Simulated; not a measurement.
# TiO: tests of the settings, part 2 of 2

The task, for TiO: see how the k-point mesh moves the results.

DFT PBEsol, scalar-relativistic, plane waves, PAW. The steps go on from the part before.

### 9 K-point mesh set to 12×12×14

input.yaml reads:

```yaml
crystal:
  lattice:
    - [4.989087772, 0.0, 0.0]
    - [-2.494543886, 4.3206767523, 0.0]
    - [0.0, 0.0, 2.87331344]
  atoms:
    - { symbol: Ti, position: [0.6666666667, 0.3333333333, 0.5] }
    - { symbol: Ti, position: [0.3333333333, 0.6666666667, 0.5] }
    - { symbol: Ti, position: [0.0, 0.0, 0.0] }
    - { symbol: O, position: [0.60555924, 0.60555924, 0.0] }
    - { symbol: O, position: [0.39444076, 0.0, 0.0] }
    - { symbol: O, position: [0.0, 0.39444076, 0.0] }
basis:
  ecutwfc: 420
kpoints:
  mp_grid: { grid: [12, 12, 14] }
hamiltonian:
  xc: pbesol
scf:
  occupations: { method: gaussian, width: 0.1 }
output:
  forces: true
  stress: true
  eigenvalues: true
  write_density: true
  write_potential: true
  elf: true
  volumetric_format: npy
```

Started as:

```bash
> dft run input.yaml --threads 1 --pin off --max-ram 2560MiB --backend cpu --events-out ev --progress --plain --runs-dir out
```

What it wrote:

```text
Warning: RAYON_NUM_THREADS=1 ignored (pool sized by the plan → 1); use --threads N
Engine: dft, x86_64-unknown-linux-gnu
Pseudopotentials: kind: paw
Pseudopotential: Ti, paw, valence charge 12, recommended cutoff 420 eV (normal), Ti.paw
Pseudopotential: O, paw, valence charge 6, recommended cutoff 420 eV (normal), O.paw
Functional definition: PBEsol
  exchange = pbesol_x
  correlation = pbesol_c
Crystal: 6 atoms, lattice volume = 61.938 Å³
Basis set: ecut = 420 eV, 1251 PW (Γ), exchange–correlation on 72×72×40 points (8 copies of the dense FFT grid, shifted against one another)
Bands: 33, of which v1, the nominal top of the filled ones, is band 27 counted from 1 (26 counted from 0)
Symmetry: 12 space group operations
Space group: P-62m (ITA 189), of the structure as read, at distance tolerance 4.0e-5 Å
k-points: 152 of 2016 (time reversal used)
Non-local potential: Ti, projectors of the file, l = 0: 3, l = 1: 2, l = 2: 3, l = 3: 1
Non-local potential: O, projectors of the file, l = 0: 2, l = 1: 2, l = 2: 1
PAW form: soft (Blöchl's): semilocal exchange-correlation on the pseudo side does not see the compensation charge
PAW frozen core: Ti, regenerated for the run's functional, and the local potential with it (the file was generated under x = pbe(κ = 0.804, μ = 0.2195149727645171), c = pbe(β = 0.06672455060314922))
PAW frozen core: O, regenerated for the run's functional, and the local potential with it (the file was generated under x = pbe(κ = 0.804, μ = 0.2195149727645171), c = pbe(β = 0.06672455060314922))
PAW one-centre angular grid: Ti, 590 points (default); XC on 64 Gauss nodes
PAW one-centre angular grid: O, 110 points (default); XC on 64 Gauss nodes
Initial density: superposition of atomic densities (neutral atoms: chi_scale 0, normalization atom), corrected by the library's trained network
Initial wavefunctions: pseudopotential atomic-orbital guess
Functional: x = pbesol(κ = 0.804, μ = 0.12345679012345678), c = pbesol(β = 0.046)
SCF iter   1: F=—  HF=-9112.828000 eV  |F-HF|=—  |Δ(HF+E_count)|=         —  Δρ=1.45e-2  dr2=9.33e-2  ethr=1.77e-3  ⟨swp⟩=4.5  Hψ=19389  notcnv=0
preconditioner: auto → Kerker (q_TF=auto, 2.667 Å⁻¹)  [metal: Δε(μ)=0.046 eV  Ē_g=9.844 eV  σ=0.100 eV  W_gap=0.25  n_scr=26 (ndim 8)  ℏωp=25.8 eV  f_vac=0.000  D(μ)=0.61/eV (n_scr^D=0)]
SCF iter   2: F=—  HF=-9112.806535 eV  |F-HF|=—  |Δ(HF+E_count)|=   2.15e-2  Δρ=5.84e-3  dr2=1.82e-2  ethr=1.73e-4  ⟨swp⟩=2.0  Hψ=8750  notcnv=0  defer=172
SCF iter   3: F=—  HF=-9112.803186 eV  |F-HF|=—  |Δ(HF+E_count)|=   3.35e-3  Δρ=1.81e-3  dr2=2.10e-3  ethr=3.37e-5  ⟨swp⟩=2.4  Hψ=7491  notcnv=0  defer=172
SCF iter   4: F=—  HF=-9112.802819 eV  |F-HF|=—  |Δ(HF+E_count)|=   3.68e-4  Δρ=5.02e-4  dr2=1.69e-4  ethr=3.88e-6  ⟨swp⟩=2.3  Hψ=6840  notcnv=0  defer=172
SCF iter   5: F=—  HF=-9112.802782 eV  |F-HF|=—  |Δ(HF+E_count)|=   3.68e-5  Δρ=1.57e-4  dr2=1.43e-5  ethr=3.13e-7  ⟨swp⟩=2.3  Hψ=7297  notcnv=0  defer=172
SCF iter   6: F=—  HF=-9112.802679 eV  |F-HF|=—  |Δ(HF+E_count)|=   1.03e-4  Δρ=3.19e-5  dr2=6.87e-7  ethr=2.65e-8  ⟨swp⟩=2.1  Hψ=7085  notcnv=0  defer=172
SCF iter   7: F=-9112.802679 eV  HF=-9112.802679 eV  |F-HF|=2.55e-8  |Δ(HF+E_count)|=   6.65e-8  Δρ=7.95e-6  dr2=5.14e-8  ethr=1.85e-10  ⟨swp⟩=12.4  Hψ=32668  notcnv=0
SCF 1 converged in 7 iterations: F = -9112.802679 eV  dr2 = 5.14e-8
SCF converged after 7 iterations
Free energy (F): -9112.802679 eV
Harris-Foulkes:  -9112.802679 eV  (|F-HF|=2.55e-8)
Internal energy: -9112.799533 eV  (E = F + TS)
E sigma→0 (E₀):  -9112.801106 eV
Entropy (-TS):   -0.003146 eV (-0.524 meV/atom)
Fermi energy:    15.915862 eV
--- Per-component energies (eV) ---
  E_band       = -368.441753
  E_kinetic    = 1349.680788
  E_local      = -3004.077277  (includes V_loc(G=0)·N_el)
  E_nonlocal   = 170.471491
  E_hartree    = 1191.759820
  E_xc         = -512.685575
  E_vxc        = -650.639815  (∫ρ·V_xc dr)
  E_paw        = -3524.122357  (= ΣΔE_a)
  E_vpaw       = -617.405469  (= ΣTr[D̂ρ^β])
  E_aug_tail   = 0.007630  (compensation charges beyond the density's cutoff)
  E_ewald      = -4784.358070
  E_core_change = 0.524017  (= ΣΔE_core)
  E_smearing   = -0.003146  (= −TS)
  E_closure    = 0.000000  (closes the sum)
  Σ components = -9112.802679   (vs F -9112.802679, Δ=0.00e0)
--- Forces (eV/Å), atoms counted from 1 ---
  atom   1  Ti     0.00000000     0.00000000     0.00000000
  atom   2  Ti     0.00000000     0.00000000     0.00000000
  atom   3  Ti    -0.00000000     0.00000000     0.00000000
  atom   4  O      0.01373253     0.02378545     0.00000000
  atom   5  O     -0.02746507     0.00000000     0.00000000
  atom   6  O      0.01373253    -0.02378545     0.00000000
  max |Σ_I F_I| component: 1.08e-16 eV/Å
--- Stress (GPa, compression-positive) ---
       -5.197516      -0.000000       0.000000
        0.000000      -5.197516       0.000000
        0.000000       0.000000      -6.895801
  P = ⅓ Tr σ = -5.7636 GPa (-57.636 kbar)
--- Band table (eV; the first three rows and the last of 152) ---
  k-point 0: bands = ["-42.1527", "-42.0712", "-41.5993", "-18.7274", "-18.7274", "-18.4296", "-18.4296", "-18.4189", "-18.3273", "-18.1186", "-18.1186", "-17.5445", "-6.1085", "-4.5418", "-4.5418", "6.5721", "8.2570", "8.2570", "9.2034", "9.2034", "9.3396", "10.0299", "10.0299", "10.3584", "12.4684", "15.0577", "15.0645", "15.0645", "16.1851", "16.1851", "16.6683", "16.6683", "17.0738"]
  k-point 1: bands = ["-42.1497", "-42.0685", "-41.5971", "-18.7202", "-18.7202", "-18.4510", "-18.4240", "-18.4240", "-18.3518", "-18.1192", "-18.1192", "-17.5645", "-6.0548", "-4.5528", "-4.5528", "6.6614", "8.2173", "8.2173", "9.1628", "9.1628", "9.3704", "10.0093", "10.0093", "10.0618", "12.7636", "14.9803", "14.9803", "15.1767", "16.3123", "16.3123", "16.7194", "16.7194", "17.1132"]
  k-point 2: bands = ["-42.1413", "-42.0611", "-41.5910", "-18.7001", "-18.7001", "-18.5400", "-18.4197", "-18.4079", "-18.4079", "-18.1214", "-18.1214", "-17.6202", "-5.9037", "-4.5838", "-4.5838", "6.9143", "8.1035", "8.1035", "9.0513", "9.0513", "9.2861", "9.6020", "9.9620", "9.9620", "13.4110", "14.8150", "14.8150", "15.5244", "16.5430", "16.5430", "16.8188", "16.8188", "17.2263"]
  k-point 151: bands = ["-42.0545", "-42.0545", "-41.5550", "-18.9419", "-18.9419", "-18.6291", "-18.4346", "-18.4346", "-18.2503", "-18.1407", "-18.1407", "-17.9225", "-4.9610", "-4.7494", "-4.7494", "7.5107", "7.5107", "7.8525", "7.8525", "8.1607", "8.3288", "8.9694", "10.2053", "10.2053", "14.4363", "14.4363", "14.4497", "17.1504", "17.1504", "17.2810", "17.2810", "17.3504", "17.5218"]
```

Wall time 67 s (1 thread of Intel Xeon at 2.50GHz (Skylake/Cascade Lake), shared host); peak memory 0.51 GiB.

Density in a lattice plane of the grid's cell (edges 4.99 and 4.99 Å, at 0.000 of the third edge), which holds Ti and O.

Values in e/Å³, 12 rows by 12 columns:
```
 7.02  1.89  0.53  1.82  4.63  3.34  0.76  0.17  0.12  0.24  1.86  6.84
 0.91  0.24  0.34  0.84  1.11  0.59  0.22  0.20  0.35  0.52  1.02  1.86
 0.12  0.12  0.19  0.29  0.29  0.22  0.31  0.93  1.82  1.27  0.52  0.24
 0.11  0.17  0.21  0.21  0.20  0.31  1.25  4.63  5.52  1.82  0.35  0.12
 0.42  0.74  0.57  0.29  0.22  0.61  3.30  6.99  4.63  0.93  0.20  0.17
 2.83  3.26  1.09  0.29  0.21  0.71  2.59  3.30  1.25  0.31  0.22  0.76
 7.18  4.64  0.86  0.19  0.17  0.39  0.71  0.61  0.31  0.22  0.59  3.34
 5.73  1.89  0.36  0.12  0.11  0.17  0.21  0.22  0.20  0.29  1.11  4.63
 1.39  0.55  0.24  0.12  0.12  0.19  0.29  0.29  0.21  0.29  0.84  1.82
 1.09  1.87  0.85  0.24  0.36  0.86  1.09  0.57  0.21  0.19  0.34  0.53
 6.93  6.93  1.87  0.55  1.89  4.64  3.26  0.74  0.17  0.12  0.24  1.89
10.16  6.93  1.09  1.39  5.73  7.18  2.83  0.42  0.11  0.12  0.91  7.02
```
Columns run along the first of these edges and rows up along the second, over one cell in 12 and 12 even steps from the bottom left corner. Atoms in the plane (fractional): Ti at (0.00, 0.00), O at (0.61, 0.61), O at (0.39, 0.00), O at (1.00, 0.39).

ELF in the same plane.

Values, 12 rows by 12 columns:
```
0.54 0.50 0.26 0.82 0.71 0.78 0.67 0.15 0.06 0.06 0.50 0.52
0.39 0.07 0.39 0.73 0.77 0.59 0.16 0.16 0.40 0.25 0.27 0.50
0.03 0.06 0.15 0.27 0.27 0.14 0.28 0.71 0.81 0.75 0.25 0.06
0.07 0.14 0.14 0.13 0.12 0.28 0.75 0.67 0.65 0.81 0.40 0.06
0.50 0.67 0.59 0.26 0.14 0.58 0.77 0.37 0.67 0.71 0.16 0.15
0.78 0.78 0.77 0.27 0.15 0.67 0.79 0.77 0.75 0.28 0.16 0.67
0.32 0.70 0.72 0.16 0.13 0.50 0.67 0.58 0.28 0.14 0.59 0.78
0.61 0.81 0.41 0.06 0.07 0.13 0.15 0.14 0.12 0.27 0.77 0.71
0.72 0.28 0.07 0.03 0.06 0.16 0.27 0.26 0.13 0.27 0.73 0.82
0.29 0.50 0.38 0.07 0.41 0.72 0.77 0.59 0.14 0.15 0.39 0.26
0.49 0.56 0.50 0.28 0.81 0.70 0.78 0.67 0.14 0.06 0.07 0.50
0.00 0.49 0.29 0.72 0.61 0.32 0.78 0.50 0.07 0.03 0.39 0.54
```
Columns run along the first of these edges and rows up along the second, over one cell in 12 and 12 even steps from the bottom left corner. Atoms in the plane (fractional): Ti at (0.00, 0.00), O at (0.61, 0.61), O at (0.39, 0.00), O at (1.00, 0.39).

Both are smooth fields of the valence electrons: close to the nuclei they are not physical.

Outside the cores ELF peaks at 0.85 in the shell around O, 0.6 Å from O; 0.79 between the atoms, 1.8 Å from Ti.

Result: -1518.8002 eV/atom at zero smearing, pressure -5.76 GPa, largest force 0.027 eV/Å and no gap on the mesh.

### 10 K-point mesh set to 12×12×16

input.yaml: that of step 9 with these lines changed.

```diff
@@ -15,3 +15,3 @@
 kpoints:
-  mp_grid: { grid: [12, 12, 14] }
+  mp_grid: { grid: [12, 12, 16] }
 hamiltonian:
@@ -24,5 +24 @@
   eigenvalues: true
-  write_density: true
-  write_potential: true
-  elf: true
-  volumetric_format: npy
```

Started as:

```bash
> dft run input.yaml --threads 1 --pin off --max-ram 2560MiB --backend cpu --events-out ev --progress --plain --runs-dir out
```

What it wrote, cut to the lines that bear on the results:

```text
Warning: RAYON_NUM_THREADS=1 ignored (pool sized by the plan → 1); use --threads N
[...]
[... 4 set-up lines as earlier in the session ...]
[...]
Crystal: 6 atoms, lattice volume = 61.938 Å³
Basis set: ecut = 420 eV, 1251 PW (Γ), exchange–correlation on 72×72×40 points (8 copies of the dense FFT grid, shifted against one another)
Bands: 33, of which v1, the nominal top of the filled ones, is band 27 counted from 1 (26 counted from 0)
[... 2 set-up lines as earlier in the session ...]
k-points: 171 of 2304 (time reversal used)
[...]
SCF iter   1: F=—  HF=-9112.827099 eV  |F-HF|=—  |Δ(HF+E_count)|=         —  Δρ=1.45e-2  dr2=9.33e-2  ethr=1.77e-3  ⟨swp⟩=4.5  Hψ=21784  notcnv=0
[...]
SCF iter   7: F=-9112.801725 eV  HF=-9112.801725 eV  |F-HF|=2.49e-8  |Δ(HF+E_count)|=   6.40e-8  Δρ=7.90e-6  dr2=5.07e-8  ethr=1.85e-10  ⟨swp⟩=8.8  Hψ=22487  notcnv=0
[...]
SCF converged after 7 iterations
Free energy (F): -9112.801725 eV
[...]
E sigma→0 (E₀):  -9112.799819 eV
Entropy (-TS):   -0.003812 eV (-0.635 meV/atom)
Fermi energy:    15.911175 eV
[...]
--- Forces (eV/Å), atoms counted from 1 ---
  atom   1  Ti     0.00000000     0.00000000     0.00000000
  atom   2  Ti     0.00000000    -0.00000000     0.00000000
  atom   3  Ti    -0.00000000    -0.00000000     0.00000000
  atom   4  O      0.01344161     0.02328154     0.00000000
  atom   5  O     -0.02688321     0.00000000     0.00000000
  atom   6  O      0.01344161    -0.02328154     0.00000000
[...]
--- Stress (GPa, compression-positive) ---
       -5.196548      -0.000000       0.000000
        0.000000      -5.196548       0.000000
        0.000000       0.000000      -6.876486
  P = ⅓ Tr σ = -5.7565 GPa (-57.565 kbar)
--- Band table (eV; the first three rows and the last of 171) ---
[...]
```

Wall time 53 s (1 thread of Intel Xeon at 2.50GHz (Skylake/Cascade Lake), shared host); peak memory 0.54 GiB.

Result: -1518.8000 eV/atom at zero smearing, pressure -5.76 GPa, largest force 0.027 eV/Å and no gap on the mesh.

### 11 K-point mesh set to 12×12×18

input.yaml: that of step 10 with these lines changed.

```diff
@@ -15,3 +15,3 @@
 kpoints:
-  mp_grid: { grid: [12, 12, 16] }
+  mp_grid: { grid: [12, 12, 18] }
 hamiltonian:
```

Started as:

```bash
> dft run input.yaml --threads 1 --pin off --max-ram 2560MiB --backend cpu --events-out ev --progress --plain --runs-dir out
```

What it wrote, cut to the lines that bear on the results:

```text
[...]
SCF converged after 7 iterations
Free energy (F): -9112.802061 eV
[...]
E sigma→0 (E₀):  -9112.800187 eV
Entropy (-TS):   -0.003749 eV (-0.625 meV/atom)
Fermi energy:    15.916488 eV
[...]
--- Forces (eV/Å), atoms counted from 1 ---
  atom   1  Ti    -0.00000000    -0.00000000     0.00000000
  atom   2  Ti    -0.00000000    -0.00000000     0.00000000
  atom   3  Ti    -0.00000000    -0.00000000     0.00000000
  atom   4  O      0.01427131     0.02471863     0.00000000
  atom   5  O     -0.02854262     0.00000000     0.00000000
  atom   6  O      0.01427131    -0.02471863     0.00000000
[...]
--- Stress (GPa, compression-positive) ---
       -5.145129      -0.000000       0.000000
        0.000000      -5.145129       0.000000
        0.000000       0.000000      -6.987010
  P = ⅓ Tr σ = -5.7591 GPa (-57.591 kbar)
--- Band table (eV; the first three rows and the last of 190) ---
[...]
```

Wall time 61 s (1 thread of Intel Xeon at 2.50GHz (Skylake/Cascade Lake), shared host); peak memory 0.56 GiB.

Read-out: -1518.8000 eV/atom at zero smearing, pressure -5.76 GPa, largest force 0.029 eV/Å and no gap on the mesh.

### 12 K-point mesh set to 12×12×20

input.yaml: that of step 11 with these lines changed.

```diff
@@ -15,3 +15,3 @@
 kpoints:
-  mp_grid: { grid: [12, 12, 18] }
+  mp_grid: { grid: [12, 12, 20] }
 hamiltonian:
```

Started as:

```bash
> dft run input.yaml --threads 1 --pin off --max-ram 2560MiB --backend cpu --events-out ev --progress --plain --runs-dir out
```

What it wrote, cut to the lines that bear on the results:

```text
[...]
SCF converged after 7 iterations
Free energy (F): -9112.802149 eV
[...]
E sigma→0 (E₀):  -9112.800337 eV
Entropy (-TS):   -0.003624 eV (-0.604 meV/atom)
Fermi energy:    15.920960 eV
[...]
--- Forces (eV/Å), atoms counted from 1 ---
  atom   1  Ti    -0.00000000     0.00000000     0.00000000
  atom   2  Ti    -0.00000000    -0.00000000     0.00000000
  atom   3  Ti    -0.00000000    -0.00000000     0.00000000
  atom   4  O      0.01430576     0.02477830     0.00000000
  atom   5  O     -0.02861151     0.00000000     0.00000000
  atom   6  O      0.01430576    -0.02477830     0.00000000
[...]
--- Stress (GPa, compression-positive) ---
       -5.154926      -0.000000       0.000000
        0.000000      -5.154926       0.000000
        0.000000       0.000000      -6.972721
  P = ⅓ Tr σ = -5.7609 GPa (-57.609 kbar)
--- Band table (eV; the first three rows and the last of 209) ---
[...]
```

Run time: 70 s. Hardware: 1 thread of Intel Xeon at 2.50GHz (Skylake/Cascade Lake), shared host; peak memory 0.58 GiB.

Result: -1518.8001 eV/atom at zero smearing, pressure -5.76 GPa, largest force 0.029 eV/Å and no gap on the mesh.

### 13 K-point mesh: 18×18×24

input.yaml: that of step 12 with these lines changed.

```diff
@@ -15,3 +15,3 @@
 kpoints:
-  mp_grid: { grid: [12, 12, 20] }
+  mp_grid: { grid: [18, 18, 24] }
 hamiltonian:
```

Started as:

```bash
> dft run input.yaml --threads 1 --pin off --max-ram 2560MiB --backend cpu --events-out ev --progress --plain --runs-dir out
```

What it wrote, cut to the lines that bear on the results:

```text
[...]
SCF converged after 7 iterations
Free energy (F): -9112.802128 eV
[...]
E sigma→0 (E₀):  -9112.800368 eV
Entropy (-TS):   -0.003520 eV (-0.587 meV/atom)
Fermi energy:    15.914569 eV
[...]
--- Forces (eV/Å), atoms counted from 1 ---
  atom   1  Ti    -0.00000000     0.00000000     0.00000000
  atom   2  Ti     0.00000000    -0.00000000     0.00000000
  atom   3  Ti    -0.00000000    -0.00000000     0.00000000
  atom   4  O      0.01353596     0.02344497     0.00000000
  atom   5  O     -0.02707192     0.00000000     0.00000000
  atom   6  O      0.01353596    -0.02344497     0.00000000
[...]
--- Stress (GPa, compression-positive) ---
       -5.188333      -0.000000       0.000000
       -0.000000      -5.188333       0.000000
        0.000000       0.000000      -6.907792
  P = ⅓ Tr σ = -5.7615 GPa (-57.615 kbar)
--- Band table (eV; the first three rows and the last of 481) ---
[...]
```

Wall time 2.6 min (1 thread of Intel Xeon at 2.50GHz (Skylake/Cascade Lake), shared host); peak memory 0.94 GiB.

Result: -1518.8001 eV/atom at zero smearing, pressure -5.76 GPa, largest force 0.027 eV/Å and no gap on the mesh.

### 14 Summary: the k-point mesh

Energies are per atom, extrapolated to zero smearing, and count from the run at 18×18×24. Pressure is positive in compression.

```csv
mesh,ΔE (meV/atom),pressure (GPa),largest change of a force component (eV/Å),irreducible points,SCF cycles,CPU time
1×1×1,768,12.82,0.502,1,9,1.3 s
3×3×2,-89.4,-7.80,0.226,6,7,3.3 s
3×3×4,0.65,-5.75,0.014,9,7,3.9 s
6×6×6,0.27,-5.75,0.010,28,7,8.4 s
6×6×8,0.68,-5.75,0.005,35,7,12 s
6×6×10,0.50,-5.76,0.006,42,7,14 s
12×12×12,-0.09,-5.76,0.003,133,7,55 s
12×12×14,-0.12,-5.76,0.000,152,7,67 s
12×12×16,0.09,-5.76,0.000,171,7,53 s
12×12×18,0.03,-5.76,0.001,190,7,61 s
12×12×20,0.01,-5.76,0.002,209,7,70 s
18×18×24,0.00,-5.76,0.000,481,7,2.6 min
```

Times: CPU seconds on a shared machine, a rough guide.

### 15 Results

The summary covers parts 1 to 2.

| quantity | value |
| --- | --- |
| k-point mesh: within 10 and 1 meV/atom of 18×18×24 from | 3×3×4; 3×3×4 |

In the sweep of the k-point mesh, 3×3×4 already comes within 1 meV/atom of the reference, and so do all later runs, at about 0.025 of the reference's time. The reference is only the best run made, not a proven limit. The error changes sign along the series, since a k mesh isn't variational, and a metal needs dense meshes to resolve its Fermi surface. Forces stay within 0.01 eV/Å of the reference from 6×6×8 on. Spin polarisation is off in the runs that give these values; a magnetic solution could lie lower.

Counted by bands, a gap of 0.02 eV stays open on the mesh in one run that reads as metallic: the smearing reaches across it.
